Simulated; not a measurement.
# Ga2O3: field gradients as cell or settings change, part 3 of 4

More tests of how the quadrupolar parameters of Ga2O3 respond to changes of cell, atoms or settings. The cell is an entry of the Crystallography Open Database (COD). Its positions were relaxed in an earlier run. Planned: ions relaxed at fixed cell; a check of ecutwfc with symmetry with dispersion; functional r2SCAN at the relaxed positions; z stretched by -3 %, ions relaxed.

DFT, PBE, plane-wave PAW, default files, scalar-relativistic, frozen cores, as far as a step names no other.

## Step 4: Functional r2SCAN at the relaxed positions

input.yaml reads:

```yaml
crystal:
  lattice:
    - [6.107, -1.51855, 0.0]
    - [6.107, 1.51855, 0.0]
    - [-1.3859888959, 0.0, 5.630008738]
  atoms:
    - { symbol: Ga, position: [0.0911834302, 0.0911834302, 0.7953106212] }
    - { symbol: Ga, position: [0.9088165698, 0.9088165698, 0.2046893788] }
    - { symbol: Ga, position: [0.6595089011, 0.6595089011, 0.3127353835] }
    - { symbol: Ga, position: [0.3404910989, 0.3404910989, 0.6872646165] }
    - { symbol: O, position: [0.1689536918, 0.1689536918, 0.1084336113] }
    - { symbol: O, position: [0.8310463082, 0.8310463082, 0.8915663887] }
    - { symbol: O, position: [0.1722026851, 0.1722026851, 0.5603134499] }
    - { symbol: O, position: [0.8277973149, 0.8277973149, 0.4396865501] }
    - { symbol: O, position: [0.4967068029, 0.4967068029, 0.2537035306] }
    - { symbol: O, position: [0.5032931971, 0.5032931971, 0.7462964694] }
kpoints:
  mp_grid: { grid: [10, 10, 6] }
scf:
  occupations: { method: fermi_dirac, width: 0.02 }
hamiltonian:
  xc: r2scan
  pseudopotentials: { kind: paw, frozen_core: stored }
output:
  forces: true
  stress: true
  populations: true
  efg: { quadrupole_moments_barn: { Ga: 0.107, O: -0.02558 } }
  write_density: true
  write_potential: true
  elf: true
  volumetric_format: npy
```

Started as:

```console
> dft run input.yaml --threads 4 --pin off --max-ram 8192MiB --backend cpu --events-out ev --progress --plain --runs-dir out
```

Log:

```text
Warning: RAYON_NUM_THREADS=4 ignored (pool sized by the plan → 4); use --threads N
basis.fft_grid_basis auto: the FFT boxes are laid along the combinations [[1, -1, 0], [0, 1, 0], [0, 0, 1]] of the cell's own vectors, 3.037, 6.293 and 5.798 Å long. The dense box has 24×48×45 points. Along the cell's own vectors, as sized, it would have 48×48×45, 2.00 times as many. Of the 4 symmetry operations that the crystal satisfies within crystal.symmetry.tolerance (time reversal apart; of a slab, those that keep its plane) the dense box along the cell's own vectors carries 4, and the one as laid loses 2 of those. basis.fft_grid_basis: typed keeps the cell's own vectors: state it where this run's energies or levels are differenced outside the engine with another run's, or held beside a run that keeps those vectors. Those combinations have planes normal to reciprocal vector 3, as the cell's own vectors have. Each planar average written beside output.write_density, output.write_potential has a row for each plane of the box: 45. The volumetric files lie along those combinations, not along the cell's own vectors: a cube or XSF file states them, and fields.json those of NumPy files.
Engine: dft, x86_64-unknown-linux-gnu
Pseudopotentials: kind: paw
Pseudopotential: Ga, paw, valence charge 13, recommended cutoff 500 eV (meta_gga), Ga.paw
Pseudopotential: O, paw, valence charge 6, recommended cutoff 500 eV (meta_gga), O.paw
Functional definition: r2SCAN
  parameter k0 = 0.174
  parameter k1 = 0.065
  parameter a1 = 4.9479
  exchange = r2scan_x(k0 = k0, k1 = k1, a1 = a1)
  correlation = r2scan_c
Crystal: 10 atoms, lattice volume = 104.423 Å³
Basis set: ecut = 500 eV, 2661 PW (Γ), FFT grids on a1−a2, a2, a3, exchange–correlation on 96×192×180 points (64 copies of the dense FFT grid, shifted against one another)
Bands: 54, of which v1, the nominal top of the filled ones, is band 44 counted from 1 (43 counted from 0)
Symmetry: 4 space group operations
Space group: C2/m (ITA 12), of the structure as read, at distance tolerance 4.7e-5 Å
k-points: 172 of 600
Non-local potential: Ga, projectors of the file, l = 0: 2, l = 1: 2, l = 2: 3, l = 3: 1
Non-local potential: O, projectors of the file, l = 0: 2, l = 1: 2, l = 2: 1
PAW form: soft (Blöchl's): semilocal exchange-correlation on the pseudo side does not see the compensation charge
PAW frozen core: Ga, as the file was generated: the input asks for it (`frozen_core: stored`)
PAW frozen core: O, as the file was generated: the input asks for it (`frozen_core: stored`)
PAW one-centre angular grid: Ga, 590 points (default); XC on 160 Gauss nodes
PAW one-centre angular grid: O, 302 points (default); XC on 160 Gauss nodes
Initial density: superposition of atomic densities (neutral atoms: chi_scale 0, normalization atom), corrected by the library's trained network
Initial wavefunctions: pseudopotential atomic-orbital guess
Functional: x = r2scan, c = r2scan; τ floored in thin density (d = 2e-4 eV/Å³)
SCF iter   1: F=—  HF=-18577.682771 eV  |F-HF|=—  |Δ(HF+E_count)|=         —  Δρ=1.41e-2  dr2=9.21e-2  dr2_τ=3.99e-1  ethr=1.77e-3  ⟨swp⟩=6.2  Hψ=34628  notcnv=0  defer=30
preconditioner: auto → Resta (q_TF=auto, 2.652 Å⁻¹)  ε∞=4.2  [insulator: Δε(μ)=3.049 eV  Ē_g=18.984 eV  σ=0.020 eV  W_gap=1.00  n_scr=34 (ndim 8)  ℏωp=34.1 eV  f_vac=0.010  D(μ)=0.00/eV (n_scr^D=0)  ε∞_Penn≈4.2]
SCF iter   2: F=—  HF=-18577.843972 eV  |F-HF|=—  |Δ(HF+E_count)|=   1.61e-1  Δρ=6.72e-3  dr2=2.61e-2  dr2_τ=1.03e-3  ethr=1.05e-4  ⟨swp⟩=3.0  Hψ=20434  notcnv=0  defer=662
SCF iter   3: F=—  HF=-18577.843321 eV  |F-HF|=—  |Δ(HF+E_count)|=   6.52e-4  Δρ=3.64e-3  dr2=4.83e-3  dr2_τ=5.10e-4  ethr=2.97e-5  ⟨swp⟩=2.9  Hψ=16196  notcnv=0  defer=662
SCF iter   4: F=—  HF=-18577.843140 eV  |F-HF|=—  |Δ(HF+E_count)|=   1.81e-4  Δρ=5.36e-4  dr2=2.39e-4  dr2_τ=6.58e-5  ethr=5.49e-6  ⟨swp⟩=2.0  Hψ=15824  notcnv=0  defer=662
SCF iter   5: F=—  HF=-18577.843180 eV  |F-HF|=—  |Δ(HF+E_count)|=   3.98e-5  Δρ=1.65e-4  dr2=1.39e-5  dr2_τ=2.15e-6  ethr=2.71e-7  ⟨swp⟩=2.0  Hψ=15669  notcnv=0  defer=662
SCF iter   6: F=—  HF=-18577.843200 eV  |F-HF|=—  |Δ(HF+E_count)|=   2.01e-5  Δρ=6.54e-5  dr2=3.56e-6  dr2_τ=4.55e-7  ethr=1.58e-8  ⟨swp⟩=2.0  Hψ=16189  notcnv=0  defer=662
SCF iter   7: F=—  HF=-18577.843199 eV  |F-HF|=—  |Δ(HF+E_count)|=   8.95e-7  Δρ=1.66e-5  dr2=2.68e-7  dr2_τ=1.71e-8  ethr=4.05e-9  ⟨swp⟩=2.0  Hψ=15755  notcnv=0  defer=662
SCF iter   8: F=-18577.843199 eV  HF=-18577.843199 eV  |F-HF|=6.56e-8  |Δ(HF+E_count)|=   1.30e-7  Δρ=9.65e-6  dr2=9.21e-8  dr2_τ=5.25e-9  ethr=1.14e-10  ⟨swp⟩=14.4  Hψ=68330  notcnv=0
SCF 1 converged in 8 iterations: F = -18577.843199 eV  dr2 = 9.21e-8
SCF converged after 8 iterations
Free energy (F): -18577.843199 eV
Harris-Foulkes:  -18577.843199 eV  (|F-HF|=6.56e-8)
Internal energy: -18577.843199 eV  (E = F + TS)
E sigma→0 (E₀):  -18577.843199 eV
Fermi energy:    9.324914 eV
--- Per-component energies (eV) ---
  E_band       = -152.355618
  E_kinetic    = 1524.522631
  E_local      = -9071.282795  (includes V_loc(G=0)·N_el)
  E_nonlocal   = 2026.845145
  E_hartree    = 4085.345012
  E_xc         = -683.932279
  E_vxc        = -863.144617  (∫ρ·V_xc dr)
  E_paw        = -9016.990377  (= ΣΔE_a)
  E_vpaw       = -1991.697996  (= ΣTr[D̂ρ^β])
  E_aug_tail   = 0.006003  (compensation charges beyond the density's cutoff)
  E_vtau       = 51.694051  (kinetic-family band-sum trace: ∫τ·v_τ [+ j·A + Jᵃ·Aᵃ] dr)
  E_ewald      = -7442.356538
  E_smearing   = -0.000000  (= −TS)
  E_closure    = 0.000000  (closes the sum)
  Σ components = -18577.843199   (vs F -18577.843199, Δ=0.00e0)
--- Forces (eV/Å), atoms counted from 1 ---
  atom   1  Ga    -0.00284326     0.00000000    -0.01293445
  atom   2  Ga     0.00284326    -0.00000000     0.01293445
  atom   3  Ga     0.01764746    -0.00000000     0.02604069
  atom   4  Ga    -0.01764746     0.00000000    -0.02604069
  atom   5  O     -0.24423063     0.00000000    -0.02318639
  atom   6  O      0.24423063     0.00000000     0.02318639
  atom   7  O      0.00664806    -0.00000000     0.04132066
  atom   8  O     -0.00664806     0.00000000    -0.04132066
  atom   9  O     -0.07715156     0.00000000    -0.05858613
  atom  10  O      0.07715156    -0.00000000     0.05858613
  max |Σ_I F_I| component: 2.78e-17 eV/Å
--- Stress (GPa, compression-positive) ---
       -0.121800       0.000000      -0.001964
        0.000000      -0.321041      -0.000000
       -0.001945      -0.000000       0.362493
  P = ⅓ Tr σ = -0.0268 GPa (-0.268 kbar)
--- PAW observables at the nuclei: V_zz in 10²¹ V/m², potentials from the cell's mean, atoms counted from 1 ---
  atom   1  Ga V_zz =    +3.207869   η = 0.9851   by run symmetry: allowed   C_q = +8.2996 MHz
            electrostatic potential = -4134.078531 V   contact ρ = none
  atom   2  Ga V_zz =    +3.207869   η = 0.9851   by run symmetry: allowed   C_q = +8.2996 MHz
            electrostatic potential = -4134.078531 V   contact ρ = none
  atom   3  Ga V_zz =    +2.463755   η = 0.1151   by run symmetry: allowed   C_q = +6.3743 MHz
            electrostatic potential = -4134.049336 V   contact ρ = none
  atom   4  Ga V_zz =    +2.463755   η = 0.1151   by run symmetry: allowed   C_q = +6.3743 MHz
            electrostatic potential = -4134.049336 V   contact ρ = none
  atom   5  O  V_zz =    -8.293418   η = 0.4108   by run symmetry: allowed   C_q = +5.1297 MHz
            electrostatic potential = -625.491753 V   contact ρ = none
  atom   6  O  V_zz =    -8.293418   η = 0.4108   by run symmetry: allowed   C_q = +5.1297 MHz
            electrostatic potential = -625.491753 V   contact ρ = none
  atom   7  O  V_zz =    +4.124367   η = 0.0109   by run symmetry: allowed   C_q = -2.5510 MHz
            electrostatic potential = -625.107155 V   contact ρ = none
  atom   8  O  V_zz =    +4.124367   η = 0.0109   by run symmetry: allowed   C_q = -2.5510 MHz
            electrostatic potential = -625.107155 V   contact ρ = none
  atom   9  O  V_zz =   -11.255069   η = 0.0585   by run symmetry: allowed   C_q = +6.9615 MHz
            electrostatic potential = -625.229989 V   contact ρ = none
  atom  10  O  V_zz =   -11.255069   η = 0.0585   by run symmetry: allowed   C_q = +6.9615 MHz
            electrostatic potential = -625.229989 V   contact ρ = none
--- Band table (eV; the first three rows and the last of 172) ---
  k-point 0: bands = ["-12.0511", "-10.8969", "-10.8881", "-10.7448", "-10.3083", "-10.3014", "-5.4859", "-5.4342", "-5.4291", "-5.3753", "-5.2751", "-5.2551", "-5.2546", "-5.2320", "-5.1832", "-5.0554", "-5.0371", "-5.0332", "-5.0140", "-5.0109", "-4.9925", "-4.9850", "-4.9294", "-4.8451", "-4.7107", "-4.6862", "0.7988", "1.8514", "2.9880", "3.5968", "4.2294", "5.1587", "5.1993", "5.5767", "5.8049", "5.9306", "6.0796", "6.2630", "6.8723", "7.1078", "7.1114", "7.2795", "7.5019", "7.7500", "10.8193", "14.1789", "15.2069", "15.3324", "16.3623", "17.3485", "18.0318", "18.1246", "19.8377", "21.1133"]
  k-point 1: bands = ["-12.0024", "-11.0024", "-10.8791", "-10.7070", "-10.3716", "-10.2443", "-5.4775", "-5.4355", "-5.4302", "-5.3737", "-5.3083", "-5.2673", "-5.2448", "-5.2419", "-5.1815", "-5.0565", "-5.0470", "-5.0425", "-5.0412", "-4.9984", "-4.9836", "-4.9793", "-4.9284", "-4.8264", "-4.7879", "-4.5645", "0.9217", "1.9916", "2.8380", "3.6303", "4.2868", "5.1311", "5.3374", "5.5529", "5.7555", "5.8626", "6.0099", "6.2136", "6.7181", "7.1195", "7.1250", "7.1964", "7.4214", "7.5460", "11.2765", "14.3050", "15.1652", "15.3491", "16.2319", "17.4342", "17.6983", "18.4194", "20.1007", "21.2737"]
  k-point 2: bands = ["-11.8765", "-11.1941", "-10.8862", "-10.6481", "-10.4157", "-10.2179", "-5.4559", "-5.4374", "-5.4327", "-5.3774", "-5.3653", "-5.2920", "-5.2501", "-5.2220", "-5.1844", "-5.0677", "-5.0640", "-5.0594", "-5.0494", "-5.0106", "-4.9814", "-4.9513", "-4.9268", "-4.8371", "-4.7910", "-4.4457", "1.2785", "2.2331", "2.5493", "3.5911", "4.5136", "5.1878", "5.2298", "5.5502", "5.7261", "5.7810", "5.8935", "6.2320", "6.4468", "6.6429", "7.1367", "7.1450", "7.2878", "7.4967", "12.2306", "14.1262", "15.1322", "15.5525", "16.2494", "16.8188", "18.1578", "18.6047", "20.4748", "20.7121"]
  k-point 171: bands = ["-11.6529", "-11.2330", "-11.0657", "-10.7357", "-10.4540", "-10.1559", "-5.4680", "-5.4457", "-5.4414", "-5.4324", "-5.3675", "-5.3666", "-5.2339", "-5.2330", "-5.2029", "-5.1843", "-5.0788", "-5.0762", "-5.0493", "-5.0460", "-4.9783", "-4.9656", "-4.9239", "-4.8877", "-4.4433", "-4.2552", "2.1273", "2.3384", "2.6181", "3.1783", "4.0911", "4.6396", "4.8032", "5.1013", "5.3963", "5.5350", "6.0057", "6.5603", "6.9282", "7.0536", "7.1109", "7.2194", "7.2199", "7.7625", "13.6475", "13.7439", "14.7994", "15.0604", "15.6065", "16.0847", "18.3916", "19.0093", "20.4423", "20.7164"]
--- Löwdin populations: 10 sites ---
  site symbol       q [e]
     0     Ga     11.8887
     1     Ga     11.8887
     2     Ga     11.8993
     3     Ga     11.8993
     4      O      6.6982
     5      O      6.6982
     6      O      6.6783
     7      O      6.6783
     8      O      6.6911
     9      O      6.6911
  spilling = 0.003282 (of n_electrons = 88.000000)
```

Run time: 29 s. Hardware: 4 threads of Intel Xeon 6975P-C (Granite Rapids), shared host; peak memory 1.2 GiB.

State: gap on the mesh 3.04 eV, largest force 0.245 eV/Å, pressure 0.0 GPa.

Against step 2 (V_zz in 10²¹ V/m²):

| site | atoms | V_zz, PBE, rigid cores | V_zz, r2SCAN, rigid cores | η, PBE, rigid cores | η, r2SCAN, rigid cores |
| --- | --- | --- | --- | --- | --- |
| Ga1 | 1, 2 | 3.25 | 3.21 | 0.98 | 0.99 |
| Ga3 | 3, 4 | 2.48 | 2.46 | 0.11 | 0.12 |
| O5 | 5, 6 | -8.44 | -8.29 | 0.43 | 0.41 |
| O7 | 7, 8 | 4.22 | 4.12 | 0.03 | 0.01 |
| O9 | 9, 10 | -11.39 | -11.26 | 0.06 | 0.06 |

The sizes of the gradients above 0.15 moved by 1.2 % in the median, 2.3 % at the site that moves most (small gradients counted from 0.15; O7, 4.22 to 4.12). The cutoff follows the datasets, from 420 to 500 eV. With rigid cores the core electrons don't respond to the crystal's field.

(Part 3 of 4 ends here.)
